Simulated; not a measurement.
# GeH₃− (singlet): correlated methods under varied settings

What do other methods and options give for GeH₃− (singlet) at this geometry, and how long do they take?

The runs use an electronic-structure code, Gaussian basis; the settings change from run to run.

28 further runs of the same task are left out: 6 for a known fault of the program, 11 that didn't finish, 11 set aside as unsound or not needed. Runs told in other sessions of the task aren't counted.

## Step 1: What is computed

The geometry is a PBE0/def2-TZVPD stationary point (not a proven minimum) of the parent state, kept for this charge and spin. No spin-orbit coupling is included. The filled d shell of Ge may be among the frozen orbitals whatever the setting's name suggests.

4 atoms, charge -1, spin multiplicity 1.

Atoms are counted from 1 here; the program's logs count them from 0.

Bond lengths: Ge1–H2 1.687 Å, Ge1–H3 1.687 Å, Ge1–H4 1.687 Å. Angles: H2–Ge1–H3 120.0°, H2–Ge1–H4 120.0°, H3–Ge1–H4 120.0°.

## Step 2: CCSDT(Q)/B on UHF/STO-3G

in.yaml

```yaml
crystal:
  periodic: [false, false, false]
  atoms:
    - {symbol: Ge, position_ang: [0.000000, 0.000000, 0.000000]}
    - {symbol: H, position_ang: [1.685905, 0.046488, -0.006500]}
    - {symbol: H, position_ang: [-0.883179, 1.436779, 0.011900]}
    - {symbol: H, position_ang: [-0.802727, -1.483267, -0.005400]}
basis:
  gaussian: {orbitals: STO-3G}
total_charge: -1
magnetization: {spin_polarized: true, initial_magnetization: 0}
correlation: {method: ccsdt_q_b, electrons: outside_noble_gas}
```

Run with:

```console
$ dft run in.yaml --threads 1 --pin off --events-out ev --progress --plain --max-ram 2393MiB
```

Output (excerpt; [...] marks lines left out):

```text
Functional definition: HF
  name "HF"
  cite "Fock, Z. Phys. 61, 126 (1930) doi:10.1007/BF01340294"
  parent pbe
[...]
251 factors; integrals over basis functions are off by at most 3.4e-8 eV
[...]
mean field -55868.35709525 eV, -2053.1242543178 hartree, gradient 2.7e-6 eV, S^2 0.000000; 3 other end points of the search recorded, 0 dependent functions left out
determinant -55868.35709525 eV, -2053.1242543178 hartree, with singles and doubles -55870.09945078 eV, -2053.1882847028 hartree
determinant -55866.42370796 eV, -2053.0532036456 hartree, with singles and doubles -55868.03287501 eV, -2053.1123394439 hartree
14 core orbitals not correlated, not the lowest: weight in the atoms' cores, before any rotation towards them, 0.910 or more for the frozen orbitals, at most 0.085 for the correlated occupied ones
reference -55868.35709525 eV, -2053.1242543178 hartree; 4, 4 occupied and 3, 3 virtual orbitals, 251 factors
second order -1.11544860 eV of doubles, -0.00000000 eV of singles
cycle   1  -1.50999063 eV  change   -3.9e-1 eV  update   6.2e-2
[...]
cycle  11  -1.77109675 eV  change   -2.8e-7 eV  update   2.0e-7
perturbative correction -0.00113556 eV, -0.0000417309 hartree
Total energy: -55870.12932755 eV, -2053.1893826537 hartree
```

Run time: 1.7 s. Hardware: 1 thread of Arm Neoverse V2, shared host.

From the report: ⟨S²⟩ of the determinant 0.000 (pure singlet: 0.00); correlation -1.7722 eV; T1 0.002; largest double amplitude 0.13.

## Step 3: CASCI(4,8)/6-31G

in.yaml: that of step 2 with these lines changed.

```diff
@@ -8,5 +8,4 @@
 basis:
-  gaussian: {orbitals: STO-3G}
+  gaussian: {orbitals: 6-31G}
 total_charge: -1
-magnetization: {spin_polarized: true, initial_magnetization: 0}
-correlation: {method: ccsdt_q_b, electrons: outside_noble_gas}
+correlation: {active_space: {window: {electrons: 4, orbitals: 8}, fixed_orbitals: true}}
```

The command is unchanged.

Output:

```text
Functional definition: HF
  name "HF"
  cite "Fock, Z. Phys. 61, 126 (1930) doi:10.1007/BF01340294"
  parent pbe
  exchange = exact_x
  correlation = 0
346 factors; integrals over basis functions are off by at most 5.7e-4 eV
mean field evaluation 1: about -56507.9846 eV, gradient 1.2e1 eV
mean field evaluation 2: about -56508.0169 eV, gradient 1.2e1 eV
mean field evaluation 4: about -56508.5523 eV, gradient 1.3e0 eV
mean field evaluation 8: about -56508.5607 eV, gradient 1.5e-3 eV
mean field -56508.56068316 eV, -2076.6513022281 hartree, gradient 8.2e-6 eV, S^2 0.000000; 0 other end points of the search recorded, 0 dependent functions left out
reference -56508.56068316 eV, -2076.6513022281 hartree; 18, 18 occupied and 17, 17 virtual orbitals, 346 factors
state -56509.00128739 eV, -2076.6674941348 hartree
WARN: the results are in doubt because the space or a class takes a part of the degenerate orbitals at -6.4592 eV
Total energy: -56509.00128739 eV, -2076.6674941348 hartree
In doubt: the space or a class takes a part of the degenerate orbitals at -6.4592 eV
```

Wall time 0.27 s (1 thread of Arm Neoverse V2, shared host).

From the report: 250 determinants; active occupations 1.98, 1.96, 0.05, 0.01, 0.00, 0.00, 0.00, 0.00. The program marks this result as in doubt; its last lines say why.

## Step 4: HF/6-31G*

in.yaml: that of step 3 with these lines changed.

```diff
@@ -8,4 +8,7 @@
 basis:
-  gaussian: {orbitals: 6-31G}
+  gaussian: {orbitals: "6-31G*"}
 total_charge: -1
-correlation: {active_space: {window: {electrons: 4, orbitals: 8}, fixed_orbitals: true}}
+magnetization: {spin_polarized: false}
+hamiltonian: {xc: hf}
+accuracy: high
+output: {orbitals: {seedname: orbitals}}
```

Launched as before.

Output:

```text
Functional definition: HF
  name "HF"
  cite "Fock, Z. Phys. 61, 126 (1930) doi:10.1007/BF01340294"
  parent pbe
  exchange = exact_x
  correlation = 0
727 factors; integrals over basis functions are off by at most 3.7e-9 eV
mean field evaluation 1: about -56509.3918 eV, gradient 1.2e1 eV
mean field evaluation 2: about -56509.4011 eV, gradient 1.2e1 eV
mean field evaluation 4: about -56510.0020 eV, gradient 1.6e0 eV
mean field evaluation 8: about -56510.0117 eV, gradient 3.0e-4 eV
mean field -56510.01165873 eV, -2076.7046245966 hartree, gradient 4.4e-8 eV, S^2 0.000000; 0 other end points of the search recorded, 0 dependent functions left out
reference -56510.01165873 eV, -2076.7046245966 hartree; 18, 18 occupied and 23, 23 virtual orbitals, 727 factors
Total energy: -56510.01165873 eV, -2076.7046245966 hartree
```

It took 0.54 s on 1 thread of Arm Neoverse V2, shared host.

## Step 5: BCCD/STO-3G

in.yaml: that of step 4 with these lines changed.

```diff
@@ -8,7 +8,7 @@
 basis:
-  gaussian: {orbitals: "6-31G*"}
+  gaussian: {orbitals: STO-3G}
 total_charge: -1
-magnetization: {spin_polarized: false}
-hamiltonian: {xc: hf}
-accuracy: high
-output: {orbitals: {seedname: orbitals}}
+magnetization: {spin_polarized: true, initial_magnetization: 0}
+hamiltonian: {xc: {name: r2SCAN}}
+correlation: {method: bccd, electrons: all}
+output: {forces: true}
```

The command is unchanged.

Output (excerpt; [...] marks lines left out):

```text
Functional definition: r2SCAN
  name "r2SCAN"
  cite "Furness, Kaplan, Ning, Perdew & Sun, J. Phys. Chem. Lett. 11, 8208 (2020) doi:10.1021/acs.jpclett.0c02405"
  cite "Furness, Kaplan, Ning, Perdew & Sun, J. Phys. Chem. Lett. 11, 9248 (2020) doi:10.1021/acs.jpclett.0c03077"
  parent r2scan
[...]
210 factors; integrals over basis functions are off by at most 1.6e-5 eV
[...]
mean field -55908.74626769 eV, -2054.6085290282 hartree, gradient 5.6e-7 eV, S^2 0.000000; 4 other end points of the search recorded, 0 dependent functions left out
reference -55866.99060868 eV, -2053.0740368628 hartree; 18, 18 occupied and 3, 3 virtual orbitals, 210 factors
second order -1.65284754 eV of doubles, -1.01083715 eV of singles
cycle   1  -2.89392541 eV  change   -3.2e-1 eV  update   9.2e-2
[...]
cycle  13  -3.18634204 eV  change   -3.3e-7 eV  update   2.1e-7
[...]
Total energy: -55870.17695072 eV, -2053.1911327730 hartree
Atom 0 at     0.000000     0.000000     0.000000 Å, force    -0.000004    -0.000000     0.000000 eV/Å
Atom 1 at     1.685905     0.046488    -0.006500 Å, force    -3.472473    -0.095752     0.013388 eV/Å
Atom 2 at    -0.883179     1.436779     0.011900 Å, force     1.819092    -2.959347    -0.024511 eV/Å
Atom 3 at    -0.802727    -1.483267    -0.005400 Å, force     1.653385     3.055099     0.011122 eV/Å
Dipole moment:     0.000000     0.000000    -0.000000 e Å
```

Wall time 6.5 s (1 thread of Arm Neoverse V2, shared host).

From the report: ⟨S²⟩ of the determinant 0.000 (pure singlet: 0.00); correlation -3.1863 eV; largest double amplitude 0.12.

## Step 6: CCSD on UHF/def2-SVP

in.yaml: that of step 5 with these lines changed.

```diff
@@ -8,7 +8,6 @@
 basis:
-  gaussian: {orbitals: STO-3G}
+  gaussian: {orbitals: def2-SVP, point_charges: [{charge: -0.50, position_ang: [6.467, 0.891, 0.582]}]}
 total_charge: -1
 magnetization: {spin_polarized: true, initial_magnetization: 0}
-hamiltonian: {xc: {name: r2SCAN}}
-correlation: {method: bccd, electrons: all}
+correlation: {method: ccsd, electrons: valence}
 output: {forces: true}
```

Launched as before.

Output (excerpt; [...] marks lines left out):

```text
Functional definition: HF
  name "HF"
  cite "Fock, Z. Phys. 61, 126 (1930) doi:10.1007/BF01340294"
  parent pbe
[...]
469 factors; integrals over basis functions are off by at most 1.2e-3 eV
[...]
mean field -56509.60789015 eV, -2076.6897863749 hartree, gradient 1.3e-6 eV, S^2 0.355276; 5 other end points of the search recorded, 0 dependent functions left out
determinant -56509.60789015 eV, -2076.6897863749 hartree, with singles and doubles -56516.87318516 eV, -2076.9567810423 hartree
determinant -56508.23184493 eV, -2076.6392176458 hartree, with singles and doubles -56515.39832181 eV, -2076.9025808136 hartree
determinant -56509.54935735 eV, -2076.6876353344 hartree, with singles and doubles -56516.89685012 eV, -2076.9576507132 hartree
determinant -56509.60789015 eV, -2076.6897863749 hartree, with singles and doubles -56516.88402175 eV, -2076.9571792796 hartree
determinant -56509.54935735 eV, -2076.6876353344 hartree, with singles and doubles -56516.89628138 eV, -2076.9576298124 hartree
9 core orbitals not correlated: weight in the atoms' cores, before any rotation towards them, 1.000 or more for the frozen orbitals, at most 0.000 for the correlated occupied ones
reference -56509.54935735 eV, -2076.6876353344 hartree; 9, 9 occupied and 29, 29 virtual orbitals, 469 factors
second order -6.88168489 eV of doubles, -0.00000000 eV of singles
cycle   1  -7.34692394 eV  change    8.7e-8 eV  update   9.3e-7
[...]
Total energy: -56516.89628129 eV, -2076.9576298092 hartree
Atom 0 at     0.000000     0.000000     0.000000 Å, force     0.050002    -0.000778    -0.026933 eV/Å
Atom 1 at     1.685905     0.046488    -0.006500 Å, force    -2.104665    -0.063002     0.015716 eV/Å
Atom 2 at    -0.883179     1.436779     0.011900 Å, force     0.997841    -1.706872    -0.010666 eV/Å
Atom 3 at    -0.802727    -1.483267    -0.005400 Å, force     0.900870     1.748828     0.009076 eV/Å
Dipole moment:     0.078463     0.008402     0.006542 e Å
```

Run time: 8 s. Hardware: 1 thread of Arm Neoverse V2, shared host.

From the report: ⟨S²⟩ of the determinant 0.000 (pure singlet: 0.00); correlation -7.3469 eV; T1 0.009; largest double amplitude 0.11.

## Step 7: CCSDT(Q) on UHF/STO-3G

in.yaml: that of step 6 with these lines changed.

```diff
@@ -8,6 +8,6 @@
 basis:
-  gaussian: {orbitals: def2-SVP, point_charges: [{charge: -0.50, position_ang: [6.467, 0.891, 0.582]}]}
+  gaussian: {orbitals: STO-3G}
 total_charge: -1
 magnetization: {spin_polarized: true, initial_magnetization: 0}
-correlation: {method: ccsd, electrons: valence}
+correlation: {method: ccsdt_q, electrons: outside_noble_gas}
 output: {forces: true}
```

Same command.

Output (excerpt; [...] marks lines left out):

```text
Functional definition: HF
  name "HF"
  cite "Fock, Z. Phys. 61, 126 (1930) doi:10.1007/BF01340294"
  parent pbe
[...]
251 factors; integrals over basis functions are off by at most 3.4e-8 eV
[...]
mean field -55868.35709525 eV, -2053.1242543178 hartree, gradient 2.7e-6 eV, S^2 0.000000; 3 other end points of the search recorded, 0 dependent functions left out
determinant -55868.35709525 eV, -2053.1242543178 hartree, with singles and doubles -55870.09945078 eV, -2053.1882847028 hartree
determinant -55866.42370796 eV, -2053.0532036456 hartree, with singles and doubles -55868.03287501 eV, -2053.1123394439 hartree
14 core orbitals not correlated, not the lowest: weight in the atoms' cores, before any rotation towards them, 0.910 or more for the frozen orbitals, at most 0.085 for the correlated occupied ones
reference -55868.35709525 eV, -2053.1242543178 hartree; 4, 4 occupied and 3, 3 virtual orbitals, 251 factors
second order -1.11544860 eV of doubles, -0.00000000 eV of singles
cycle   1  -1.50999063 eV  change   -3.9e-1 eV  update   6.2e-2
[...]
cycle  12  -1.77109679 eV  change   -3.9e-8 eV  update   3.5e-8
perturbative correction -0.00113596 eV, -0.0000417457 hartree
[...]
Total energy: -55870.12932799 eV, -2053.1893826699 hartree
Atom 0 at     0.000000     0.000000     0.000000 Å, force    -0.000005    -0.000000     0.000000 eV/Å
Atom 1 at     1.685905     0.046488    -0.006500 Å, force    -3.347407    -0.092303     0.012906 eV/Å
Atom 2 at    -0.883179     1.436779     0.011900 Å, force     1.753576    -2.852762    -0.023628 eV/Å
Atom 3 at    -0.802727    -1.483267    -0.005400 Å, force     1.593836     2.945066     0.010722 eV/Å
Dipole moment:     0.000000     0.000000    -0.000000 e Å
```

It took 2.8 s on 1 thread of Arm Neoverse V2, shared host.

From the report: ⟨S²⟩ of the determinant 0.000 (pure singlet: 0.00); correlation -1.7722 eV; T1 0.002; largest double amplitude 0.13.

## Step 8: BCCD(T)/cc-pVDZ

in.yaml: that of step 7 with these lines changed.

```diff
@@ -8,6 +8,6 @@
 basis:
-  gaussian: {orbitals: STO-3G}
+  gaussian: {orbitals: cc-pVDZ}
 total_charge: -1
-magnetization: {spin_polarized: true, initial_magnetization: 0}
-correlation: {method: ccsdt_q, electrons: outside_noble_gas}
-output: {forces: true}
+magnetization: {spin_polarized: false}
+hamiltonian: {xc: {name: PBE0}}
+correlation: {method: bccd_t, electrons: valence}
```

The command is unchanged.

Output (excerpt; [...] marks lines left out):

```text
Functional definition: PBE0
  name "PBE0"
  cite "Adamo & Barone, J. Chem. Phys. 110, 6158 (1999) doi:10.1063/1.478522"
  cite "Perdew, Burke & Ernzerhof, Phys. Rev. Lett. 77, 3865 (1996) doi:10.1103/PhysRevLett.77.3865"
  parent pbe
[...]
458 factors; integrals over basis functions are off by at most 1.2e-3 eV
[...]
mean field -56556.61061445 eV, -2078.4171046334 hartree, gradient 7.3e-7 eV, S^2 0.000000; 0 other end points of the search recorded, 0 dependent functions left out
9 core orbitals not correlated: weight in the atoms' cores, before any rotation towards them, 1.000 or more for the frozen orbitals, at most 0.000 for the correlated occupied ones
reference -56516.68863910 eV, -2076.9499990995 hartree; 9, 9 occupied and 24, 24 virtual orbitals, 458 factors
second order -3.95527551 eV of doubles, -0.20912854 eV of singles
cycle   1  -4.54562566 eV  change   -3.9e-1 eV  update   6.3e-2
[...]
cycle   8  -4.78190634 eV  change   -1.0e-6 eV  update   9.8e-6
perturbative correction -0.13380297 eV, -0.0049171683 hartree
Total energy: -56521.60434841 eV, -2077.1306480845 hartree
```

Run time: 1.3 s. Hardware: 1 thread of Arm Neoverse V2, shared host.

From the report: correlation -4.9157 eV; largest double amplitude 0.10.

## Step 9: MRCISD+Q(relaxed)(4,2)/6-31G

in.yaml: that of step 8 with these lines changed.

```diff
@@ -8,6 +8,5 @@
 basis:
-  gaussian: {orbitals: cc-pVDZ}
+  gaussian: {orbitals: 6-31G}
 total_charge: -1
-magnetization: {spin_polarized: false}
-hamiltonian: {xc: {name: PBE0}}
-correlation: {method: bccd_t, electrons: valence}
+correlation: {method: fic_mrcisd_q_relaxed, electrons: outside_noble_gas, active_space: {window: {electrons: 4, orbitals: 2}}}
+accuracy: high
```

Launched as before.

Output (excerpt; [...] marks lines left out):

```text
Functional definition: HF
  name "HF"
  cite "Fock, Z. Phys. 61, 126 (1930) doi:10.1007/BF01340294"
  parent pbe
[...]
594 factors; integrals over basis functions are off by at most 3.7e-9 eV
[...]
mean field -56508.56100746 eV, -2076.6513141459 hartree, gradient 5.3e-8 eV, S^2 0.000000; 0 other end points of the search recorded, 0 dependent functions left out
reference -56508.56100746 eV, -2076.6513141459 hartree; 18, 18 occupied and 17, 17 virtual orbitals, 594 factors
state -56508.56100746 eV, -2076.6513141459 hartree
contracted CI cycle   1: correlation 0.00000000 eV, 0.0000000000 hartree, residual 9.59e0 eV
contracted CI cycle   2: correlation -2.18694633 eV, -0.0803687952 hartree, residual 2.10e0 eV
contracted CI cycle   3: correlation -2.29980852 eV, -0.0845164044 hartree, residual 6.12e-1 eV
contracted CI cycle   4: correlation -2.30665252 eV, -0.0847679166 hartree, residual 1.77e-1 eV
[...]
contracted CI cycle   7: correlation -2.30773515 eV, -0.0848077025 hartree, residual 1.31e-2 eV
contracted CI cycle   8: correlation -2.30773901 eV, -0.0848078445 hartree, residual 4.38e-3 eV
contracted CI cycle   9: correlation -2.30773946 eV, -0.0848078611 hartree, residual 1.55e-3 eV
contracted CI cycle  10: correlation -2.30773952 eV, -0.0848078631 hartree, residual 4.82e-4 eV
contracted CI cycle  11: correlation -2.30773952 eV, -0.0848078633 hartree, residual 1.46e-4 eV
contracted CI cycle  12: correlation -2.30773952 eV, -0.0848078633 hartree, residual 4.55e-5 eV
contracted CI cycle  13: correlation -2.30773952 eV, -0.0848078633 hartree, residual 1.11e-5 eV
contracted CI cycle  14: correlation -2.30773952 eV, -0.0848078633 hartree, residual 3.65e-6 eV
state -56508.56100746 eV, -2076.6513141459 hartree; corrected -56511.05325574 eV, -2076.7429025808 hartree
WARN: 2 active orbitals are nearly empty or full. The corrections depend on them more than the energy does, and are more stable in an active space without them
Total energy: -56511.05325574 eV, -2076.7429025808 hartree
```

Wall time 1.8 s (1 thread of Arm Neoverse V2, shared host).

From the report: 1 determinant; active occupations 2.00, 2.00. The report marks this result as in doubt.

## Step 10: CCSDT on RHF/6-31G*

in.yaml: that of step 9 with these lines changed.

```diff
@@ -8,5 +8,6 @@
 basis:
-  gaussian: {orbitals: 6-31G}
+  gaussian: {orbitals: "6-31G*"}
 total_charge: -1
-correlation: {method: fic_mrcisd_q_relaxed, electrons: outside_noble_gas, active_space: {window: {electrons: 4, orbitals: 2}}}
-accuracy: high
+magnetization: {spin_polarized: false}
+correlation: {method: ccsdt, electrons: outside_noble_gas}
+output: {forces: true}
```

Launched as before.

Output (excerpt; [...] marks lines left out):

```text
Functional definition: HF
  name "HF"
  cite "Fock, Z. Phys. 61, 126 (1930) doi:10.1007/BF01340294"
  parent pbe
[...]
695 factors; integrals over basis functions are off by at most 1.2e-7 eV
[...]
mean field -56510.01165870 eV, -2076.7046245956 hartree, gradient 5.0e-6 eV, S^2 0.000000; 0 other end points of the search recorded, 0 dependent functions left out; unrestricted orbitals would lower it
14 core orbitals not correlated: weight in the atoms' cores, before any rotation towards them, 1.000 or more for the frozen orbitals, at most 0.000 for the correlated occupied ones
reference -56510.01165870 eV, -2076.7046245956 hartree; 4, 4 occupied and 23, 23 virtual orbitals, 695 factors
second order -2.64979894 eV of doubles, -0.00000000 eV of singles
cycle   1  -3.15928815 eV  change   -5.1e-1 eV  update   7.3e-2
[...]
cycle  12  -3.50864020 eV  change   -3.0e-7 eV  update   8.9e-7
[...]
Total energy: -56513.52029890 eV, -2076.8335647447 hartree
Atom 0 at     0.000000     0.000000     0.000000 Å, force    -0.000005    -0.000000     0.000000 eV/Å
Atom 1 at     1.685905     0.046488    -0.006500 Å, force    -1.599529    -0.044106     0.006167 eV/Å
Atom 2 at    -0.883179     1.436779     0.011900 Å, force     0.837932    -1.363170    -0.011290 eV/Å
Atom 3 at    -0.802727    -1.483267    -0.005400 Å, force     0.761602     1.407276     0.005123 eV/Å
Dipole moment:     0.000000     0.000000    -0.000000 e Å
```

Wall time 3.3 s (1 thread of Arm Neoverse V2, shared host).

From the report: correlation -3.5086 eV; T1 0.011; largest double amplitude 0.09.

## Step 11: The runs in one table

 † marks a result that the program doubts.

| level | correlated | functions | energy (eV) | time |
| --- | --- | --- | --- | --- |
| CCSDT(Q)/B on UHF/STO-3G | outside noble gas | 21 | -55870.1293 | 1.7 s |
| CASCI(4,8)/6-31G † |  | 35 | -56509.0013 | 0.27 s |
| HF/6-31G* |  | 41 | -56510.0117 | 0.54 s |
| BCCD/STO-3G (on r2SCAN orbitals) | all | 21 | -55870.1770 | 6.5 s |
| CCSD on UHF/def2-SVP (beside a point charge) | valence | 47 | -56516.8963 | 8 s |
| CCSDT(Q) on UHF/STO-3G | outside noble gas | 21 | -55870.1293 | 2.8 s |
| BCCD(T)/cc-pVDZ (on PBE0 orbitals) | valence | 42 | -56521.6043 | 1.3 s |
| MRCISD+Q(relaxed)(4,2)/6-31G † | outside noble gas | 35 | -56511.0533 | 1.8 s |
| CCSDT on RHF/6-31G* | outside noble gas | 41 | -56513.5203 | 3.3 s |

## Step 12: Outcome

| quantity | value |
| --- | --- |
| runs | 9 |
| quickest | CASCI(4,8)/6-31G †, 0.27 s |
| slowest | CCSD on UHF/def2-SVP (beside a point charge), 8 s |

In words: Total energies in different bases, with other cores or another treatment of relativity can't be set against each other. «valence» and «outside noble gas» are the program's key words; the logs give how many orbitals each freezes, and for Ga to Kr the 3d shell needn't follow the word's plain sense. CCSD on UHF/def2-SVP (beside a point charge) took 30 times as long as CASCI(4,8)/6-31G †; the jobs differ in more than the method.

The anion's highest level is positive in at least one run, so there the basis alone may hold the extra electron.
